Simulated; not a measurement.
# C9H21ClSi: one molecule under many settings

Aim: run C9H21ClSi under a spread of inputs, and see what each costs and gives.

Computed with an electronic-structure code, Gaussian basis. Level: the settings change from run to run.

## Step 1: The relaxed structure

The geometry comes from an earlier relaxation with PBE0-D4 in a triple-zeta def2 set; it is a stationary point, not always the lowest conformer.

32 atoms, charge 0, spin multiplicity 1.

Atoms are counted from 1 here; the program's logs count them from 0.

Bond lengths: C1–C2 1.526 Å, C1–H12 1.091 Å, C1–H13 1.095 Å, C1–H14 1.093 Å, C2–C3 1.530 Å, C2–Si4 1.891 Å, C2–H15 1.098 Å, C3–H16 1.094 Å, C3–H17 1.095 Å, C3–H18 1.093 Å, Si4–Cl5 2.088 Å, Si4–C6 1.885 Å, Si4–C9 1.887 Å, C6–C7 1.526 Å, C6–C8 1.527 Å, C6–H19 1.099 Å, C7–H20 1.092 Å, C7–H21 1.093 Å and more. Angles: C2–C1–H12 111.9°, C2–C1–H13 110.3°, C2–C1–H14 111.7°, H12–C1–H13 108.1°, H12–C1–H14 107.4°, H13–C1–H14 107.3°, C1–C2–C3 110.8°, C1–C2–Si4 114.9°, C1–C2–H15 107.4°, C3–C2–Si4 110.9°, C3–C2–H15 107.8°, Si4–C2–H15 104.4°, C2–C3–H16 111.2°, C2–C3–H17 110.5°, C2–C3–H18 112.9°, H16–C3–H17 107.1°, H16–C3–H18 107.4°, H17–C3–H18 107.4° and more.

## Step 2: rPW86-PBE/def2-TZVP

Options: density fitting with cc-pVTZ-jkfit, a grid of angular degree 47, the search for lower states set to full.

File in.yaml:

```yaml
crystal:
  periodic: [false, false, false]
  atoms:
    - {symbol: C, position_ang: [-2.025522, 1.560863, -1.409297]}
    - {symbol: C, position_ang: [-0.765203, 0.700897, -1.405149]}
    - {symbol: C, position_ang: [-1.033495, -0.660007, -2.050999]}
    - {symbol: Si, position_ang: [0.053963, 0.495597, 0.286869]}
    - {symbol: Cl, position_ang: [-0.230640, 2.258151, 1.368643]}
    - {symbol: C, position_ang: [-0.698986, -0.896568, 1.311162]}
    - {symbol: C, position_ang: [-2.192133, -0.703749, 1.562351]}
    - {symbol: C, position_ang: [0.049582, -1.097285, 2.626571]}
    - {symbol: C, position_ang: [1.925065, 0.292846, 0.148469]}
    - {symbol: C, position_ang: [2.332777, -1.055274, -0.443235]}
    - {symbol: C, position_ang: [2.587862, 1.443882, -0.601809]}
    - {symbol: H, position_ang: [-1.839415, 2.557796, -1.007760]}
    - {symbol: H, position_ang: [-2.406042, 1.671424, -2.430086]}
    - {symbol: H, position_ang: [-2.823205, 1.111928, -0.812000]}
    - {symbol: H, position_ang: [-0.011395, 1.218498, -2.013575]}
    - {symbol: H, position_ang: [-1.803042, -1.212831, -1.505078]}
    - {symbol: H, position_ang: [-1.393798, -0.533007, -3.076796]}
    - {symbol: H, position_ang: [-0.143769, -1.292711, -2.092769]}
    - {symbol: H, position_ang: [-0.569158, -1.801728, 0.700865]}
    - {symbol: H, position_ang: [-2.767109, -0.656938, 0.635105]}
    - {symbol: H, position_ang: [-2.380865, 0.219969, 2.115860]}
    - {symbol: H, position_ang: [-2.592270, -1.531882, 2.156305]}
    - {symbol: H, position_ang: [-0.005994, -0.200421, 3.249862]}
    - {symbol: H, position_ang: [1.106043, -1.329706, 2.473270]}
    - {symbol: H, position_ang: [-0.389940, -1.921682, 3.197307]}
    - {symbol: H, position_ang: [2.273610, 0.327464, 1.189196]}
    - {symbol: H, position_ang: [1.877564, -1.899433, 0.081315]}
    - {symbol: H, position_ang: [3.418684, -1.185054, -0.393963]}
    - {symbol: H, position_ang: [2.051638, -1.128523, -1.497638]}
    - {symbol: H, position_ang: [3.678032, 1.348084, -0.571768]}
    - {symbol: H, position_ang: [2.325825, 2.413891, -0.174018]}
    - {symbol: H, position_ang: [2.295434, 1.453307, -1.656112]}
basis:
  gaussian: {orbitals: def2-TZVP, fitting: {mean_field: cc-pVTZ-jkfit}, final_grid: {core_spheres: 20, valence_spheres: 16, degree: 47}}
hamiltonian: {xc: {name: rPW86-PBE}}
scf: {lower_state_search: full}
```

On the command line:

```sh
$ dft run in.yaml --threads 11 --pin off --events-out ev --progress --plain --max-ram 174080MiB --backend cuda --devices 0, --max-vram 75GiB
```

The program printed:

```text
Functional definition: rPW86-PBE
  name "rPW86-PBE"
  cite "Murray, Lee & Langreth, J. Chem. Theory Comput. 5, 2754 (2009) doi:10.1021/ct900365q"
  cite "Perdew, Burke & Ernzerhof, Phys. Rev. Lett. 77, 3865 (1996) doi:10.1103/PhysRevLett.77.3865"
  parent pbe
  exchange = rpw86_x
  correlation = pbe_c
1583 factors; integrals over basis functions are off by at most 3.7e-1 eV
mean field evaluation 1: about -30076.8887 eV, gradient 1.4e2 eV
mean field evaluation 2: about -30076.8983 eV, gradient 1.4e2 eV
mean field evaluation 4: about -30121.5883 eV, gradient 3.1e1 eV
mean field evaluation 8: about -30124.0446 eV, gradient 3.4e-1 eV
mean field evaluation 16: about -30124.0438 eV, gradient 2.4e-4 eV
mean field -30124.04380655 eV, -1107.0381910805 hartree, gradient 3.1e-5 eV, S^2 0.000000; 0 other end points of the search recorded, 0 dependent functions left out
reference -30124.04397735 eV, -1107.0381973572 hartree; 53, 53 occupied and 426, 426 virtual orbitals, 1583 factors
Total energy: -30124.04397735 eV, -1107.0381973572 hartree
```

It took 4.8 s on 1 × H100 with 11 threads of AMD EPYC 7R13, shared host; peak host memory 1 GiB.

## Step 3: r2SCAN/def2-SVP

Options: density fitting with cc-pVTZ-jkfit, D4 dispersion.

Changes to in.yaml since step 2:

```diff
@@ -36,4 +36,4 @@
 basis:
-  gaussian: {orbitals: def2-TZVP, fitting: {mean_field: cc-pVTZ-jkfit}, final_grid: {core_spheres: 20, valence_spheres: 16, degree: 47}}
-hamiltonian: {xc: {name: rPW86-PBE}}
-scf: {lower_state_search: full}
+  gaussian: {orbitals: def2-SVP, fitting: {mean_field: cc-pVTZ-jkfit}}
+hamiltonian: {xc: {name: r2SCAN}, dispersion: d4}
+output: {forces: true}
```

On the command line:

```sh
$ dft run in.yaml --threads 11 --pin off --events-out ev --progress --plain --max-ram 174080MiB --backend cpu
```

The program printed (excerpt; [...] marks lines left out):

```text
Functional definition: r2SCAN
  name "r2SCAN"
  cite "Furness, Kaplan, Ning, Perdew & Sun, J. Phys. Chem. Lett. 11, 8208 (2020) doi:10.1021/acs.jpclett.0c02405"
  cite "Furness, Kaplan, Ning, Perdew & Sun, J. Phys. Chem. Lett. 11, 9248 (2020) doi:10.1021/acs.jpclett.0c03077"
  parent r2scan
[...]
1583 factors; integrals over basis functions are off by at most 1.1e-1 eV
[...]
mean field -30057.82500601 eV, -1104.6046950452 hartree, gradient 2.8e-5 eV, S^2 0.000000; 0 other end points of the search recorded, 0 dependent functions left out
[...]
reference -30057.82502099 eV, -1104.6046955957 hartree; 53, 53 occupied and 214, 214 virtual orbitals, 1583 factors
Total energy: -30058.12397227 eV, -1104.6156818527 hartree
Atom 0 at    -2.025522     1.560863    -1.409297 Å, force     0.114591    -0.038606    -0.025221 eV/Å
[...]
Atom 22 at    -0.005994    -0.200421     3.249862 Å, force    -0.012594     0.267161     0.176612 eV/Å
Atom 23 at     1.106043    -1.329706     2.473270 Å, force     0.306747    -0.070941    -0.027570 eV/Å
Atom 24 at    -0.389940    -1.921682     3.197307 Å, force    -0.108828    -0.228125     0.173700 eV/Å
Atom 25 at     2.273610     0.327464     1.189196 Å, force     0.098168     0.015697     0.311327 eV/Å
Atom 26 at     1.877564    -1.899433     0.081315 Å, force    -0.122293    -0.257314     0.141038 eV/Å
Atom 27 at     3.418684    -1.185054    -0.393963 Å, force     0.306175    -0.054627     0.003744 eV/Å
Atom 28 at     2.051638    -1.128523    -1.497638 Å, force    -0.076308    -0.030004    -0.305253 eV/Å
Atom 29 at     3.678032     1.348084    -0.571768 Å, force     0.305234    -0.011148    -0.001299 eV/Å
Atom 30 at     2.325825     2.413891    -0.174018 Å, force    -0.077658     0.281400     0.120931 eV/Å
Atom 31 at     2.295434     1.453307    -1.656112 Å, force    -0.075211     0.009404    -0.307008 eV/Å
Dipole moment:     0.077646    -0.361005    -0.220553 e Å
```

It took 3.6 s on 11 threads of AMD EPYC 7R13, shared host; peak memory 0.78 GiB.

Largest force 0.391 eV/Å, dipole 2.07 D.

## Step 4: B97/aug-cc-pVDZ

Set apart from the defaults: the search for lower states set to off.

Changes to in.yaml since step 3:

```diff
@@ -36,4 +36,4 @@
 basis:
-  gaussian: {orbitals: def2-SVP, fitting: {mean_field: cc-pVTZ-jkfit}}
-hamiltonian: {xc: {name: r2SCAN}, dispersion: d4}
-output: {forces: true}
+  gaussian: {orbitals: aug-cc-pVDZ}
+hamiltonian: {xc: {name: B97}}
+scf: {lower_state_search: off}
```

On the command line:

```sh
$ dft run in.yaml --threads 11 --pin off --events-out ev --progress --plain --max-ram 174080MiB --backend cuda --devices 0, --max-vram 75GiB
```

The program printed (excerpt; [...] marks lines left out):

```text
Functional definition: B97
  name "B97"
  cite "Becke, J. Chem. Phys. 107, 8554 (1997) doi:10.1063/1.475007"
[...]
      + integral(e_c_pw_opposite_spin*poly(b97_u_opposite, cos0, cos1, cos2))
[...]
4134 factors; their error is unknown
[...]
mean field -30073.90394575 eV, -1105.1955851819 hartree, gradient 1.7e-6 eV, S^2 0.000000; 0 other end points of the search recorded, 0 dependent functions left out
reference -30073.90405104 eV, -1105.1955890516 hartree; 53, 53 occupied and 397, 397 virtual orbitals, 4134 factors
Total energy: -30073.90405104 eV, -1105.1955890516 hartree
Checks for a lower state left out: stability, starts, cluster_reference, orbital_swaps, neighbouring_geometries, increment
```

Wall time 6 s (1 × H100 with 11 threads of AMD EPYC 7R13, shared host); peak host memory 1.1 GiB.

## Step 5: PBE0-DH/pcseg-2

Options: charge +1, multiplicity 2.

Changes to in.yaml since step 4:

```diff
@@ -36,4 +36,5 @@
 basis:
-  gaussian: {orbitals: aug-cc-pVDZ}
-hamiltonian: {xc: {name: B97}}
-scf: {lower_state_search: off}
+  gaussian: {orbitals: pcseg-2}
+total_charge: 1
+magnetization: {spin_polarized: true, initial_magnetization: 1}
+hamiltonian: {xc: {name: PBE0-DH}}
```

Same command.

The program printed (excerpt; [...] marks lines left out):

```text
Functional definition: PBE0-DH
  name "PBE0-DH"
  cite "Brémond & Adamo, J. Chem. Phys. 135, 024106 (2011) doi:10.1063/1.3604569"
  cite "Perdew, Burke & Ernzerhof, Phys. Rev. Lett. 77, 3865 (1996) doi:10.1103/PhysRevLett.77.3865"
[...]
3680 factors; integrals over basis functions are off by at most 1.3e-3 eV
[...]
mean field -30046.24579439 eV, -1104.1791668668 hartree, gradient 3.8e-9 eV, S^2 0.759114; 4 other end points of the search recorded, 0 dependent functions left out
19 core orbitals not correlated: weight in the atoms' cores, before any rotation towards them, 1.000 or more for the frozen orbitals, at most 0.000 for the correlated occupied ones
reference -30046.24583247 eV, -1104.1791682665 hartree; 34, 33 occupied and 579, 580 virtual orbitals, 3680 factors
second order -62.66193554 eV of doubles, -0.00000000 eV of singles
Total energy: -30054.07857441 eV, -1104.4670162236 hartree
```

It took 25 s on 1 × H100 with 11 threads of AMD EPYC 7R13, shared host; peak host memory 4.2 GiB.

⟨S²⟩ 0.759.

## Step 6: B97M-V/6-31++G**

This run has charge -1, multiplicity 2, restricted open-shell orbitals, atoms shaken by 0.08 Å, a point charge of -1.00 e beside it.

File in.yaml:

```yaml
crystal:
  periodic: [false, false, false]
  atoms:
    - {symbol: C, position_ang: [-2.050085, 1.471709, -1.297085]}
    - {symbol: C, position_ang: [-0.687408, 0.703220, -1.563434]}
    - {symbol: C, position_ang: [-0.964202, -0.640897, -2.047685]}
    - {symbol: Si, position_ang: [0.080737, 0.565877, 0.263364]}
    - {symbol: Cl, position_ang: [-0.315405, 2.261698, 1.411149]}
    - {symbol: C, position_ang: [-0.773875, -0.755993, 1.329444]}
    - {symbol: C, position_ang: [-2.287211, -0.612261, 1.710226]}
    - {symbol: C, position_ang: [0.186705, -1.200804, 2.623051]}
    - {symbol: C, position_ang: [2.010774, 0.297972, 0.227949]}
    - {symbol: C, position_ang: [2.304358, -1.067991, -0.464166]}
    - {symbol: C, position_ang: [2.666972, 1.591493, -0.687952]}
    - {symbol: H, position_ang: [-1.746356, 2.584899, -0.870819]}
    - {symbol: H, position_ang: [-2.371807, 1.575715, -2.473003]}
    - {symbol: H, position_ang: [-2.770927, 1.213820, -0.878642]}
    - {symbol: H, position_ang: [-0.056805, 1.247826, -2.180592]}
    - {symbol: H, position_ang: [-1.828292, -1.194379, -1.606564]}
    - {symbol: H, position_ang: [-1.408306, -0.569871, -2.982882]}
    - {symbol: H, position_ang: [-0.094970, -1.170503, -2.210296]}
    - {symbol: H, position_ang: [-0.585193, -1.829511, 0.739255]}
    - {symbol: H, position_ang: [-2.790589, -0.692646, 0.685404]}
    - {symbol: H, position_ang: [-2.318749, 0.252325, 2.165241]}
    - {symbol: H, position_ang: [-2.490691, -1.494810, 2.175934]}
    - {symbol: H, position_ang: [0.014139, -0.356265, 3.277331]}
    - {symbol: H, position_ang: [1.084808, -1.385076, 2.596305]}
    - {symbol: H, position_ang: [-0.347308, -1.820609, 3.304691]}
    - {symbol: H, position_ang: [2.419350, 0.332072, 1.151293]}
    - {symbol: H, position_ang: [1.967344, -1.723888, 0.059972]}
    - {symbol: H, position_ang: [3.260833, -1.117442, -0.355420]}
    - {symbol: H, position_ang: [2.001603, -1.181843, -1.510239]}
    - {symbol: H, position_ang: [3.784467, 1.373919, -0.500376]}
    - {symbol: H, position_ang: [2.322053, 2.346265, -0.168468]}
    - {symbol: H, position_ang: [2.230351, 1.424973, -1.763718]}
basis:
  gaussian: {orbitals: "6-31++G**", point_charges: [{charge: -1.00, position_ang: [6.360, -0.291, 0.935]}]}
total_charge: -1
magnetization: {spin_polarized: false, initial_magnetization: 1}
hamiltonian: {xc: {name: B97M-V}}
```

The command is unchanged.

The program printed (excerpt; [...] marks lines left out):

```text
Functional definition: B97M-V
  name "B97M-V"
  cite "Mardirossian & Head-Gordon, J. Chem. Phys. 142, 074111 (2015) doi:10.1063/1.4907719"
  cite "Becke, J. Chem. Phys. 107, 8554 (1997) doi:10.1063/1.475007"
  cite "Vydrov & Van Voorhis, J. Chem. Phys. 133, 244103 (2010) doi:10.1063/1.3521275"
  # Of w^i u^j: cxij and so on, Table III.
[...]
  gx(w, u) = cx00 + cx01*u + cx02*u^2 + (cx10 + cx11*u)*w
  gss(w, u) = css00 + css02*u^2 + css10*w + (css32*w^3 + css42*w^4)*u^2
  gos(w, u) = cos00 + cos01*u + cos03*u^3 + cos10*w + cos32*w^3*u^2
[...]
      + integral(e_c_pw_mod_opposite_spin*gos(b97_w_opposite, b97_u_opposite)) + vv10(b, c)
3527 factors; their error is unknown
[...]
mean field -30064.72804881 eV, -1104.8583771891 hartree, gradient 1.6e-5 eV, S^2 0.750000; 12 other end points of the search recorded, 0 dependent functions left out
reference -30064.72816376 eV, -1104.8583814134 hartree; 54, 53 occupied and 289, 290 virtual orbitals, 3527 factors
Total energy: -30064.72816376 eV, -1104.8583814134 hartree
```

Wall time 29 s (1 × H100 with 11 threads of AMD EPYC 7R13, shared host); peak host memory 1.7 GiB.

## Step 7: B2GP-PLYP/6-31G*

This run has atoms shaken by 0.08 Å, density fitting with def2-universal-jkfit, high accuracy.

File in.yaml:

```yaml
crystal:
  periodic: [false, false, false]
  atoms:
    - {symbol: C, position_ang: [-1.932647, 1.660049, -1.404631]}
    - {symbol: C, position_ang: [-0.787420, 0.725459, -1.446511]}
    - {symbol: C, position_ang: [-1.094503, -0.588446, -2.099943]}
    - {symbol: Si, position_ang: [0.165182, 0.503234, 0.288015]}
    - {symbol: Cl, position_ang: [-0.295562, 2.206278, 1.371408]}
    - {symbol: C, position_ang: [-0.661522, -0.988077, 1.366276]}
    - {symbol: C, position_ang: [-2.276814, -0.794953, 1.688977]}
    - {symbol: C, position_ang: [0.024789, -1.200272, 2.726473]}
    - {symbol: C, position_ang: [1.930134, 0.310249, 0.207254]}
    - {symbol: C, position_ang: [2.312425, -0.951376, -0.483472]}
    - {symbol: C, position_ang: [2.692966, 1.414032, -0.597662]}
    - {symbol: H, position_ang: [-1.753496, 2.502422, -1.021434]}
    - {symbol: H, position_ang: [-2.434949, 1.642220, -2.474466]}
    - {symbol: H, position_ang: [-2.801852, 1.016927, -0.706377]}
    - {symbol: H, position_ang: [-0.102663, 1.092672, -2.003962]}
    - {symbol: H, position_ang: [-1.888222, -1.185243, -1.448767]}
    - {symbol: H, position_ang: [-1.426563, -0.487381, -3.027180]}
    - {symbol: H, position_ang: [-0.066342, -1.274080, -2.193747]}
    - {symbol: H, position_ang: [-0.669891, -1.706146, 0.740341]}
    - {symbol: H, position_ang: [-2.828449, -0.705114, 0.627950]}
    - {symbol: H, position_ang: [-2.554297, 0.275397, 2.216072]}
    - {symbol: H, position_ang: [-2.580640, -1.557928, 2.230701]}
    - {symbol: H, position_ang: [-0.011977, -0.010249, 3.138977]}
    - {symbol: H, position_ang: [1.220232, -1.366559, 2.719718]}
    - {symbol: H, position_ang: [-0.206278, -1.854078, 3.238541]}
    - {symbol: H, position_ang: [2.240090, 0.351087, 1.197069]}
    - {symbol: H, position_ang: [1.863454, -1.789206, 0.088345]}
    - {symbol: H, position_ang: [3.318984, -1.171730, -0.548124]}
    - {symbol: H, position_ang: [2.008498, -1.234969, -1.518776]}
    - {symbol: H, position_ang: [3.608146, 1.378125, -0.557675]}
    - {symbol: H, position_ang: [2.402573, 2.374656, -0.166984]}
    - {symbol: H, position_ang: [2.318303, 1.478953, -1.655409]}
basis:
  gaussian: {orbitals: "6-31G*", fitting: {mean_field: def2-universal-jkfit}}
hamiltonian: {xc: {name: B2GP-PLYP}}
accuracy: high
output: {forces: true}
```

On the command line:

```sh
$ dft run in.yaml --threads 11 --pin off --events-out ev --progress --plain --max-ram 174080MiB --backend cpu
```

The program printed:

```text
Functional definition: B2GP-PLYP
  name "B2GP-PLYP"
  cite "Karton, Tarnopolsky, Lamère, Schatz & Martin, J. Phys. Chem. A 112, 12868 (2008) doi:10.1021/jp801805p"
  cite "Becke, Phys. Rev. A 38, 3098 (1988) doi:10.1103/PhysRevA.38.3098"
  cite "Lee, Yang & Parr, Phys. Rev. B 37, 785 (1988) doi:10.1103/PhysRevB.37.785"
  parameter a = 0.65
  parameter c = 0.36
  exchange = (1 - a)*b88_x + a*exact_x
  correlation = (1 - c)*lyp_c + c*(mp2_os + mp2_ss)
1309 factors; integrals over basis functions are off by at most 7.5e-2 eV
mean field evaluation 1: about -30019.8521 eV, gradient 5.8e1 eV
mean field evaluation 2: about -30019.8520 eV, gradient 5.8e1 eV
mean field evaluation 4: about -30028.1105 eV, gradient 3.7e0 eV
mean field evaluation 8: about -30028.1528 eV, gradient 6.4e-2 eV
mean field evaluation 16: about -30028.1528 eV, gradient 7.2e-6 eV
mean field -30028.15279386 eV, -1103.5142613613 hartree, gradient 3.5e-8 eV, S^2 0.000000; 0 other end points of the search recorded, 0 dependent functions left out
19 core orbitals not correlated: weight in the atoms' cores, before any rotation towards them, 1.000 or more for the frozen orbitals, at most 0.000 for the correlated occupied ones
reference -30028.15282057 eV, -1103.5142623431 hartree; 34, 34 occupied and 162, 162 virtual orbitals, 1309 factors
second order -44.51870280 eV of doubles, -0.00000000 eV of singles
the calculation of the forces begins
Total energy: -30044.17955358 eV, -1104.1032339179 hartree
Atom 0 at    -1.932647     1.660049    -1.404631 Å, force    -6.068459    -9.791070    -3.017238 eV/Å
Atom 1 at    -0.787420     0.725459    -1.446511 Å, force    -1.909419    -2.713708     4.647279 eV/Å
Atom 2 at    -1.094503    -0.588446    -2.099943 Å, force     2.333106    -4.175848     5.524355 eV/Å
Atom 3 at     0.165182     0.503234     0.288015 Å, force    -4.362946    -0.939725     0.115166 eV/Å
Atom 4 at    -0.295562     2.206278     1.371408 Å, force     0.157521     0.585943     0.306394 eV/Å
Atom 5 at    -0.661522    -0.988077     1.366276 Å, force    -1.580423     6.339610     4.319489 eV/Å
Atom 6 at    -2.276814    -0.794953     1.688977 Å, force     1.977965     7.200907    -4.836861 eV/Å
Atom 7 at     0.024789    -1.200272     2.726473 Å, force     8.170923    15.633638    -9.428328 eV/Å
Atom 8 at     1.930134     0.310249     0.207254 Å, force     2.162648     1.354974    -3.851879 eV/Å
Atom 9 at     2.312425    -0.951376    -0.483472 Å, force    -2.446505    -3.493731     0.199652 eV/Å
Atom 10 at     2.692966     1.414032    -0.597662 Å, force   -11.662210     1.874053    -0.390014 eV/Å
Atom 11 at    -1.753496     2.502422    -1.021434 Å, force     1.189786     7.185087     2.923738 eV/Å
Atom 12 at    -2.434949     1.642220    -2.474466 Å, force     0.953427     0.714571     2.094951 eV/Å
Atom 13 at    -2.801852     1.016927    -0.706377 Å, force     2.161548     2.412828    -1.843813 eV/Å
Atom 14 at    -0.102663     1.092672    -2.003962 Å, force     5.132686     3.119751    -4.075214 eV/Å
Atom 15 at    -1.888222    -1.185243    -1.448767 Å, force     1.671146     0.954578    -1.579853 eV/Å
Atom 16 at    -1.426563    -0.487381    -3.027180 Å, force    -1.804620     0.533154    -4.377770 eV/Å
Atom 17 at    -0.066342    -1.274080    -2.193747 Å, force    -2.856648     1.618718     0.372384 eV/Å
Atom 18 at    -0.669891    -1.706146     0.740341 Å, force     0.324683    -6.039262    -4.303360 eV/Å
Atom 19 at    -2.828449    -0.705114     0.627950 Å, force     0.997853    -0.599546     2.539992 eV/Å
Atom 20 at    -2.554297     0.275397     2.216072 Å, force     0.979411    -2.882790    -1.084311 eV/Å
Atom 21 at    -2.580640    -1.557928     2.230701 Å, force    -1.803759    -3.830073     2.669561 eV/Å
Atom 22 at    -0.011977    -0.010249     3.138977 Å, force    -0.188033    -3.788915     0.023416 eV/Å
Atom 23 at     1.220232    -1.366559     2.719718 Å, force    -2.390135     0.424518    -0.702969 eV/Å
Atom 24 at    -0.206278    -1.854078     3.238541 Å, force    -5.589130   -11.614074     9.771726 eV/Å
Atom 25 at     2.240090     0.351087     1.197069 Å, force     1.031210    -0.313646     2.029090 eV/Å
Atom 26 at     1.863454    -1.789206     0.088345 Å, force     0.413981    -0.037398    -0.129298 eV/Å
Atom 27 at     3.318984    -1.171730    -0.548124 Å, force     2.651470    -0.000309     0.457261 eV/Å
Atom 28 at     2.008498    -1.234969    -1.518776 Å, force    -0.503216     1.372218     0.449165 eV/Å
Atom 29 at     3.608146     1.378125    -0.557675 Å, force    10.158434    -1.039514     0.358011 eV/Å
Atom 30 at     2.402573     2.374656    -0.166984 Å, force     0.146387     0.313763    -0.034458 eV/Å
Atom 31 at     2.318303     1.478953    -1.655409 Å, force     0.551316    -0.378700     0.853733 eV/Å
Dipole moment:     0.295841    -0.366681    -0.318299 e Å
```

Run time: 22 s. Hardware: 11 threads of AMD EPYC 7R13, shared host; peak memory 0.95 GiB.

Largest force 20.002 eV/Å, dipole 2.73 D.

[end of part 1 of 2]
